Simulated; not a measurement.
# C6H18BN3: one molecule under many settings

Aim: run C6H18BN3 under a spread of inputs, and see what each costs and gives.

Program: an electronic-structure code, Gaussian basis. Level of theory: the settings change from run to run. These are calculated values, not measurements.

### Step 1. The geometry

The structure was relaxed beforehand with PBE0-D4 in a triple-zeta def2 set.

SMILES `CN(C)B(N(C)C)N(C)C`, 28 atoms, charge 0, spin multiplicity 1.

Atoms are counted from 1 here; the program's logs count them from 0.

Bond lengths: C1–N2 1.437 Å, C1–H11 1.100 Å, C1–H12 1.089 Å, C1–H13 1.099 Å, N2–C3 1.437 Å, N2–B4 1.436 Å, C3–H14 1.099 Å, C3–H15 1.089 Å, C3–H16 1.100 Å, B4–N5 1.436 Å, B4–N8 1.436 Å, N5–C6 1.437 Å, N5–C7 1.437 Å, C6–H17 1.100 Å, C6–H18 1.089 Å, C6–H19 1.099 Å, C7–H20 1.089 Å, C7–H21 1.099 Å and more. Angles: N2–C1–H11 112.5°, N2–C1–H12 110.4°, N2–C1–H13 110.8°, H11–C1–H12 108.3°, H11–C1–H13 107.0°, H12–C1–H13 107.8°, C1–N2–C3 113.3°, C1–N2–B4 123.4°, C3–N2–B4 123.4°, N2–C3–H14 110.8°, N2–C3–H15 110.4°, N2–C3–H16 112.5°, H14–C3–H15 107.8°, H14–C3–H16 107.0°, H15–C3–H16 108.3°, N2–B4–N5 120.0°, N2–B4–N8 120.0°, N5–B4–N8 120.0° and more.

### Step 2. rPW86-PBE/6-31G*

Options: D4 dispersion, the search for lower states set to light.

The input, in.yaml:

```yaml
crystal:
  periodic: [false, false, false]
  atoms:
    - {symbol: C, position_ang: [-1.155923, -0.972297, 2.031740]}
    - {symbol: N, position_ang: [-0.840561, 0.126369, 1.160478]}
    - {symbol: C, position_ang: [-1.447518, 1.364544, 1.565594]}
    - {symbol: B, position_ang: [-0.003104, -0.000479, 0.001366]}
    - {symbol: N, position_ang: [0.819649, 1.100310, -0.413772]}
    - {symbol: C, position_ang: [1.145136, 1.369731, -1.787480]}
    - {symbol: C, position_ang: [1.400430, 2.042813, 0.502719]}
    - {symbol: N, position_ang: [0.011657, -1.228248, -0.742553]}
    - {symbol: C, position_ang: [-1.134713, -2.084546, -0.877340]}
    - {symbol: C, position_ang: [1.174058, -1.723547, -1.427453]}
    - {symbol: H, position_ang: [-2.229868, -1.211189, 2.035575]}
    - {symbol: H, position_ang: [-0.608870, -1.864687, 1.729813]}
    - {symbol: H, position_ang: [-0.875359, -0.740957, 3.069039]}
    - {symbol: H, position_ang: [-2.538083, 1.255660, 1.649482]}
    - {symbol: H, position_ang: [-1.246064, 2.143642, 0.831287]}
    - {symbol: H, position_ang: [-1.083510, 1.710959, 2.544337]}
    - {symbol: H, position_ang: [2.222950, 1.280874, -1.989654]}
    - {symbol: H, position_ang: [0.616680, 0.680014, -2.444591]}
    - {symbol: H, position_ang: [0.850116, 2.391454, -2.065429]}
    - {symbol: H, position_ang: [1.192718, 1.749010, 1.530975]}
    - {symbol: H, position_ang: [2.491842, 2.085646, 0.379344]}
    - {symbol: H, position_ang: [1.020344, 3.064309, 0.352655]}
    - {symbol: H, position_ang: [-1.371457, -2.256222, -1.936929]}
    - {symbol: H, position_ang: [-0.977774, -3.072598, -0.419567]}
    - {symbol: H, position_ang: [-2.006546, -1.627012, -0.411129]}
    - {symbol: H, position_ang: [2.033178, -1.084348, -1.227133]}
    - {symbol: H, position_ang: [1.424045, -2.738721, -1.088132]}
    - {symbol: H, position_ang: [1.030045, -1.775882, -2.516940]}
basis:
  gaussian: {orbitals: "6-31G*"}
hamiltonian: {xc: {name: rPW86-PBE}, dispersion: d4}
scf: {lower_state_search: light}
```

Launch:

```bash
dft run in.yaml --threads 4 --pin off --events-out ev --progress --plain --max-ram 46080MiB --backend cpu
```

Log:

```text
Functional definition: rPW86-PBE
  name "rPW86-PBE"
  cite "Murray, Lee & Langreth, J. Chem. Theory Comput. 5, 2754 (2009) doi:10.1021/ct900365q"
  cite "Perdew, Burke & Ernzerhof, Phys. Rev. Lett. 77, 3865 (1996) doi:10.1103/PhysRevLett.77.3865"
  parent pbe
  exchange = rpw86_x
  correlation = pbe_c
2483 factors; their error is unknown
mean field evaluation 1: about -11665.6322 eV, gradient 1.0e2 eV
mean field evaluation 2: about -11624.2039 eV, gradient 1.6e2 eV
mean field evaluation 4: about -11689.9726 eV, gradient 1.0e1 eV
mean field evaluation 8: about -11690.1861 eV, gradient 1.7e-1 eV
mean field evaluation 16: about -11690.0133 eV, gradient 3.4e-4 eV
mean field -11690.01333464 eV, -429.6000662724 hartree, gradient 4.8e-5 eV, S^2 0.000000; 0 other end points of the search recorded, 0 dependent functions left out
reference -11690.01345059 eV, -429.6000705333 hartree; 40, 40 occupied and 146, 146 virtual orbitals, 2483 factors
Total energy: -11690.85149286 eV, -429.6308680190 hartree
```

It took 5.5 s on 4 threads of AMD EPYC 7R13, shared host.

### Step 3. r2SCAN/def2-TZVPD

Options: coordinates scaled by 0.92, D4 dispersion.

The input, in.yaml:

```yaml
crystal:
  periodic: [false, false, false]
  atoms:
    - {symbol: C, position_ang: [-1.063449, -0.894514, 1.869201]}
    - {symbol: N, position_ang: [-0.773316, 0.116259, 1.067639]}
    - {symbol: C, position_ang: [-1.331716, 1.255380, 1.440346]}
    - {symbol: B, position_ang: [-0.002856, -0.000441, 0.001257]}
    - {symbol: N, position_ang: [0.754077, 1.012286, -0.380670]}
    - {symbol: C, position_ang: [1.053525, 1.260153, -1.644482]}
    - {symbol: C, position_ang: [1.288396, 1.879388, 0.462501]}
    - {symbol: N, position_ang: [0.010724, -1.129988, -0.683148]}
    - {symbol: C, position_ang: [-1.043936, -1.917783, -0.807153]}
    - {symbol: C, position_ang: [1.080133, -1.585664, -1.313257]}
    - {symbol: H, position_ang: [-2.051479, -1.114294, 1.872729]}
    - {symbol: H, position_ang: [-0.560160, -1.715512, 1.591428]}
    - {symbol: H, position_ang: [-0.805330, -0.681681, 2.823516]}
    - {symbol: H, position_ang: [-2.335036, 1.155207, 1.517523]}
    - {symbol: H, position_ang: [-1.146379, 1.972151, 0.764784]}
    - {symbol: H, position_ang: [-0.996829, 1.574083, 2.340790]}
    - {symbol: H, position_ang: [2.045114, 1.178404, -1.830482]}
    - {symbol: H, position_ang: [0.567346, 0.625613, -2.249024]}
    - {symbol: H, position_ang: [0.782107, 2.200137, -1.900195]}
    - {symbol: H, position_ang: [1.097300, 1.609089, 1.408497]}
    - {symbol: H, position_ang: [2.292494, 1.918794, 0.348996]}
    - {symbol: H, position_ang: [0.938716, 2.819164, 0.324443]}
    - {symbol: H, position_ang: [-1.261741, -2.075724, -1.781975]}
    - {symbol: H, position_ang: [-0.899552, -2.826790, -0.386002]}
    - {symbol: H, position_ang: [-1.846023, -1.496851, -0.378238]}
    - {symbol: H, position_ang: [1.870524, -0.997600, -1.128963]}
    - {symbol: H, position_ang: [1.310122, -2.519623, -1.001081]}
    - {symbol: H, position_ang: [0.947642, -1.633812, -2.315585]}
basis:
  gaussian: {orbitals: def2-TZVPD}
hamiltonian: {xc: {name: r2SCAN}, dispersion: d4}
```

Launch:

```bash
dft run in.yaml --threads 4 --pin off --events-out ev --progress --plain --max-ram 46080MiB --backend cuda --devices 0, --max-vram 37GiB
```

Log:

```text
Functional definition: r2SCAN
  name "r2SCAN"
  cite "Furness, Kaplan, Ning, Perdew & Sun, J. Phys. Chem. Lett. 11, 8208 (2020) doi:10.1021/acs.jpclett.0c02405"
  cite "Furness, Kaplan, Ning, Perdew & Sun, J. Phys. Chem. Lett. 11, 9248 (2020) doi:10.1021/acs.jpclett.0c03077"
  parent r2scan
  parameter k0 = 0.174
  parameter k1 = 0.065
  parameter a1 = 4.9479
  exchange = r2scan_x(k0 = k0, k1 = k1, a1 = a1)
  correlation = r2scan_c
2664 factors; their error is unknown
mean field evaluation 1: about -11619.2863 eV, gradient 1.3e2 eV
mean field evaluation 2: about -11472.7223 eV, gradient 2.5e2 eV
mean field evaluation 4: about -11654.9205 eV, gradient 1.4e1 eV
mean field evaluation 8: about -11655.3924 eV, gradient 5.8e-1 eV
mean field evaluation 16: about -11655.3014 eV, gradient 3.3e-3 eV
mean field -11655.30137626 eV, -428.3244253306 hartree, gradient 8.3e-6 eV, S^2 0.000000; 0 other end points of the search recorded, 0 dependent functions left out
reference -11655.30139772 eV, -428.3244261190 hartree; 40, 40 occupied and 492, 492 virtual orbitals, 2664 factors
Total energy: -11655.53770427 eV, -428.3331102247 hartree
```

Run time: 2.9 s. Hardware: 1 × H100 (card shared with other runs) with 4 threads of AMD EPYC 7R13, shared host.

### Step 4. PBE/def2-mTZVPP

The input, in.yaml:

```yaml
crystal:
  periodic: [false, false, false]
  atoms:
    - {symbol: C, position_ang: [-1.155923, -0.972297, 2.031740]}
    - {symbol: N, position_ang: [-0.840561, 0.126369, 1.160478]}
    - {symbol: C, position_ang: [-1.447518, 1.364544, 1.565594]}
    - {symbol: B, position_ang: [-0.003104, -0.000479, 0.001366]}
    - {symbol: N, position_ang: [0.819649, 1.100310, -0.413772]}
    - {symbol: C, position_ang: [1.145136, 1.369731, -1.787480]}
    - {symbol: C, position_ang: [1.400430, 2.042813, 0.502719]}
    - {symbol: N, position_ang: [0.011657, -1.228248, -0.742553]}
    - {symbol: C, position_ang: [-1.134713, -2.084546, -0.877340]}
    - {symbol: C, position_ang: [1.174058, -1.723547, -1.427453]}
    - {symbol: H, position_ang: [-2.229868, -1.211189, 2.035575]}
    - {symbol: H, position_ang: [-0.608870, -1.864687, 1.729813]}
    - {symbol: H, position_ang: [-0.875359, -0.740957, 3.069039]}
    - {symbol: H, position_ang: [-2.538083, 1.255660, 1.649482]}
    - {symbol: H, position_ang: [-1.246064, 2.143642, 0.831287]}
    - {symbol: H, position_ang: [-1.083510, 1.710959, 2.544337]}
    - {symbol: H, position_ang: [2.222950, 1.280874, -1.989654]}
    - {symbol: H, position_ang: [0.616680, 0.680014, -2.444591]}
    - {symbol: H, position_ang: [0.850116, 2.391454, -2.065429]}
    - {symbol: H, position_ang: [1.192718, 1.749010, 1.530975]}
    - {symbol: H, position_ang: [2.491842, 2.085646, 0.379344]}
    - {symbol: H, position_ang: [1.020344, 3.064309, 0.352655]}
    - {symbol: H, position_ang: [-1.371457, -2.256222, -1.936929]}
    - {symbol: H, position_ang: [-0.977774, -3.072598, -0.419567]}
    - {symbol: H, position_ang: [-2.006546, -1.627012, -0.411129]}
    - {symbol: H, position_ang: [2.033178, -1.084348, -1.227133]}
    - {symbol: H, position_ang: [1.424045, -2.738721, -1.088132]}
    - {symbol: H, position_ang: [1.030045, -1.775882, -2.516940]}
basis:
  gaussian: {orbitals: def2-mTZVPP}
hamiltonian: {xc: {name: PBE}}
```

Same command.

Log:

```text
Functional definition: PBE
  name "PBE"
  cite "Perdew, Burke & Ernzerhof, Phys. Rev. Lett. 77, 3865 (1996) doi:10.1103/PhysRevLett.77.3865"
  parent pbe
  parameter kappa = 0.804
  parameter beta = 0.06672455060314922
  exchange = pbe_x(kappa = kappa, mu = beta*pi^2/3)
  correlation = pbe_c(beta = beta)
2784 factors; their error is unknown
mean field evaluation 1: about -11619.6007 eV, gradient 1.2e2 eV
mean field evaluation 2: about -11535.8286 eV, gradient 2.2e2 eV
mean field evaluation 4: about -11651.2191 eV, gradient 2.0e1 eV
mean field evaluation 8: about -11652.0122 eV, gradient 2.7e-1 eV
mean field evaluation 16: about -11651.9361 eV, gradient 8.0e-4 eV
mean field -11651.93608680 eV, -428.2007532240 hartree, gradient 7.8e-5 eV, S^2 0.000000; 0 other end points of the search recorded, 0 dependent functions left out
reference -11651.93613953 eV, -428.2007551616 hartree; 40, 40 occupied and 255, 255 virtual orbitals, 2784 factors
Total energy: -11651.93613953 eV, -428.2007551616 hartree
```

It took 1.6 s on 1 × H100 (card shared with other runs) with 4 threads of AMD EPYC 7R13, shared host.

### Step 5. BHLYP/def2-SVP

Set apart from the defaults: atoms shaken by 0.15 Å, D3(BJ) dispersion.

The input, in.yaml:

```yaml
crystal:
  periodic: [false, false, false]
  atoms:
    - {symbol: C, position_ang: [-1.294013, -0.995624, 2.073079]}
    - {symbol: N, position_ang: [-0.889995, 0.394586, 1.027086]}
    - {symbol: C, position_ang: [-1.551095, 1.346795, 1.366944]}
    - {symbol: B, position_ang: [0.167930, -0.119733, 0.323361]}
    - {symbol: N, position_ang: [1.093618, 1.125208, -0.351646]}
    - {symbol: C, position_ang: [1.163352, 1.499817, -1.657458]}
    - {symbol: C, position_ang: [1.342568, 2.052342, 0.566759]}
    - {symbol: N, position_ang: [0.072271, -1.119856, -0.668531]}
    - {symbol: C, position_ang: [-1.237574, -2.187549, -0.777034]}
    - {symbol: C, position_ang: [1.508645, -1.501079, -1.326441]}
    - {symbol: H, position_ang: [-2.358853, -1.069590, 2.088039]}
    - {symbol: H, position_ang: [-0.501001, -1.863332, 1.615138]}
    - {symbol: H, position_ang: [-0.789244, -0.644802, 3.054717]}
    - {symbol: H, position_ang: [-2.456761, 1.163967, 1.896270]}
    - {symbol: H, position_ang: [-1.066191, 2.071044, 0.735591]}
    - {symbol: H, position_ang: [-1.068062, 1.981140, 2.269254]}
    - {symbol: H, position_ang: [2.407481, 1.467063, -1.896779]}
    - {symbol: H, position_ang: [0.550075, 0.517105, -2.406420]}
    - {symbol: H, position_ang: [0.576356, 2.241648, -2.062710]}
    - {symbol: H, position_ang: [1.190753, 1.585487, 1.352613]}
    - {symbol: H, position_ang: [2.188729, 2.170686, 0.503437]}
    - {symbol: H, position_ang: [1.166316, 3.175746, 0.345377]}
    - {symbol: H, position_ang: [-1.560454, -2.120804, -1.959044]}
    - {symbol: H, position_ang: [-1.207494, -3.083100, -0.457115]}
    - {symbol: H, position_ang: [-1.984950, -1.731660, -0.299211]}
    - {symbol: H, position_ang: [2.000152, -1.112000, -1.531908]}
    - {symbol: H, position_ang: [1.502943, -2.782784, -1.130665]}
    - {symbol: H, position_ang: [0.927384, -1.502223, -2.769501]}
basis:
  gaussian: {orbitals: def2-SVP}
hamiltonian: {xc: {name: BHLYP}, dispersion: d3bj}
output: {forces: true}
```

Launch:

```bash
dft run in.yaml --threads 4 --pin off --events-out ev --progress --plain --max-ram 46080MiB --backend cpu
```

Log, cut to the lines that bear on the results:

```text
Functional definition: BHLYP
  name "BHLYP"
  cite "Becke, J. Chem. Phys. 98, 1372 (1993) doi:10.1063/1.464304"
  cite "Becke, Phys. Rev. A 38, 3098 (1988) doi:10.1103/PhysRevA.38.3098"
  cite "Lee, Yang & Parr, Phys. Rev. B 37, 785 (1988) doi:10.1103/PhysRevB.37.785"
[...]
2371 factors; integrals over basis functions are off by at most 1.5e-3 eV
[...]
mean field -11622.38651642 eV, -427.1148265417 hartree, gradient 1.7e-5 eV, S^2 0.000000; 0 other end points of the search recorded, 0 dependent functions left out
[...]
reference -11622.38674731 eV, -427.1148350268 hartree; 40, 40 occupied and 190, 190 virtual orbitals, 2371 factors
Total energy: -11623.37306825 eV, -427.1510816530 hartree
Atom 0 at    -1.294013    -0.995624     2.073079 Å, force     6.317166     1.550724    -1.377711 eV/Å
[...]
Atom 18 at     0.576356     2.241648    -2.062710 Å, force    -0.887631     3.025778    -0.318676 eV/Å
Atom 19 at     1.190753     1.585487     1.352613 Å, force    -2.077289    -2.617273     9.043924 eV/Å
Atom 20 at     2.188729     2.170686     0.503437 Å, force    17.313900     2.358620    -0.084167 eV/Å
Atom 21 at     1.166316     3.175746     0.345377 Å, force    -1.872331    -1.274326     0.761058 eV/Å
Atom 22 at    -1.560454    -2.120804    -1.959044 Å, force     1.133100    -0.518304     3.087297 eV/Å
Atom 23 at    -1.207494    -3.083100    -0.457115 Å, force     1.482275    -7.116345     2.360608 eV/Å
Atom 24 at    -1.984950    -1.731660    -0.299211 Å, force    -2.875156     2.395511     2.095843 eV/Å
Atom 25 at     2.000152    -1.112000    -1.531908 Å, force    47.873381    38.404311   -17.414978 eV/Å
Atom 26 at     1.502943    -2.782784    -1.130665 Å, force     1.275575     4.558794    -0.622401 eV/Å
Atom 27 at     0.927384    -1.502223    -2.769501 Å, force     1.945842    -0.483080     3.711379 eV/Å
Dipole moment:    -0.363864    -0.557262     0.381735 e Å
```

It took 6.5 s on 4 threads of AMD EPYC 7R13, shared host.

Largest force 72.524 eV/Å, dipole 3.69 D.

### Step 6. B97M-V/def2-TZVPD

The input, in.yaml:

```yaml
crystal:
  periodic: [false, false, false]
  atoms:
    - {symbol: C, position_ang: [-1.155923, -0.972297, 2.031740]}
    - {symbol: N, position_ang: [-0.840561, 0.126369, 1.160478]}
    - {symbol: C, position_ang: [-1.447518, 1.364544, 1.565594]}
    - {symbol: B, position_ang: [-0.003104, -0.000479, 0.001366]}
    - {symbol: N, position_ang: [0.819649, 1.100310, -0.413772]}
    - {symbol: C, position_ang: [1.145136, 1.369731, -1.787480]}
    - {symbol: C, position_ang: [1.400430, 2.042813, 0.502719]}
    - {symbol: N, position_ang: [0.011657, -1.228248, -0.742553]}
    - {symbol: C, position_ang: [-1.134713, -2.084546, -0.877340]}
    - {symbol: C, position_ang: [1.174058, -1.723547, -1.427453]}
    - {symbol: H, position_ang: [-2.229868, -1.211189, 2.035575]}
    - {symbol: H, position_ang: [-0.608870, -1.864687, 1.729813]}
    - {symbol: H, position_ang: [-0.875359, -0.740957, 3.069039]}
    - {symbol: H, position_ang: [-2.538083, 1.255660, 1.649482]}
    - {symbol: H, position_ang: [-1.246064, 2.143642, 0.831287]}
    - {symbol: H, position_ang: [-1.083510, 1.710959, 2.544337]}
    - {symbol: H, position_ang: [2.222950, 1.280874, -1.989654]}
    - {symbol: H, position_ang: [0.616680, 0.680014, -2.444591]}
    - {symbol: H, position_ang: [0.850116, 2.391454, -2.065429]}
    - {symbol: H, position_ang: [1.192718, 1.749010, 1.530975]}
    - {symbol: H, position_ang: [2.491842, 2.085646, 0.379344]}
    - {symbol: H, position_ang: [1.020344, 3.064309, 0.352655]}
    - {symbol: H, position_ang: [-1.371457, -2.256222, -1.936929]}
    - {symbol: H, position_ang: [-0.977774, -3.072598, -0.419567]}
    - {symbol: H, position_ang: [-2.006546, -1.627012, -0.411129]}
    - {symbol: H, position_ang: [2.033178, -1.084348, -1.227133]}
    - {symbol: H, position_ang: [1.424045, -2.738721, -1.088132]}
    - {symbol: H, position_ang: [1.030045, -1.775882, -2.516940]}
basis:
  gaussian: {orbitals: def2-TZVPD}
hamiltonian: {xc: {name: B97M-V}}
output: {forces: true}
```

Launch:

```bash
dft run in.yaml --threads 4 --pin off --events-out ev --progress --plain --max-ram 46080MiB --backend cuda --devices 0, --max-vram 37GiB
```

Log, cut to the lines that bear on the results:

```text
Functional definition: B97M-V
  name "B97M-V"
  cite "Mardirossian & Head-Gordon, J. Chem. Phys. 142, 074111 (2015) doi:10.1063/1.4907719"
  cite "Becke, J. Chem. Phys. 107, 8554 (1997) doi:10.1063/1.475007"
  cite "Vydrov & Van Voorhis, J. Chem. Phys. 133, 244103 (2010) doi:10.1063/1.3521275"
  # Of w^i u^j: cxij and so on, Table III.
[...]
  gx(w, u) = cx00 + cx01*u + cx02*u^2 + (cx10 + cx11*u)*w
  gss(w, u) = css00 + css02*u^2 + css10*w + (css32*w^3 + css42*w^4)*u^2
  gos(w, u) = cos00 + cos01*u + cos03*u^3 + cos10*w + cos32*w^3*u^2
[...]
      + integral(e_c_pw_mod_opposite_spin*gos(b97_w_opposite, b97_u_opposite)) + vv10(b, c)
2664 factors; their error is unknown
[...]
mean field -11668.23053502 eV, -428.7995631514 hartree, gradient 5.4e-5 eV, S^2 0.000000; 0 other end points of the search recorded, 0 dependent functions left out
[...]
Atom 18 at     0.850116     2.391454    -2.065429 Å, force     0.049508    -0.129844     0.033265 eV/Å
Atom 19 at     1.192718     1.749010     1.530975 Å, force     0.037828     0.057989    -0.161233 eV/Å
Atom 20 at     2.491842     2.085646     0.379344 Å, force    -0.142237     0.006235     0.013382 eV/Å
Atom 21 at     1.020344     3.064309     0.352655 Å, force     0.054487    -0.120611     0.017407 eV/Å
Atom 22 at    -1.371457    -2.256222    -1.936929 Å, force     0.032204     0.010201     0.138967 eV/Å
Atom 23 at    -0.977774    -3.072598    -0.419567 Å, force    -0.021305     0.115588    -0.063121 eV/Å
Atom 24 at    -2.006546    -1.627012    -0.411129 Å, force     0.133838    -0.084076    -0.076474 eV/Å
Atom 25 at     2.033178    -1.084348    -1.227133 Å, force    -0.131532    -0.108539    -0.040766 eV/Å
Atom 26 at     1.424045    -2.738721    -1.088132 Å, force    -0.033533     0.127502    -0.055099 eV/Å
Atom 27 at     1.030045    -1.775882    -2.516940 Å, force     0.019599    -0.002156     0.131973 eV/Å
Dipole moment:    -0.000011     0.000085     0.000027 e Å
```

It took 4.4 s on 1 × H100 (card shared with other runs) with 4 threads of AMD EPYC 7R13, shared host.

Largest force 0.176 eV/Å, dipole 0.00 D.

(Part 1 of 2 ends here.)
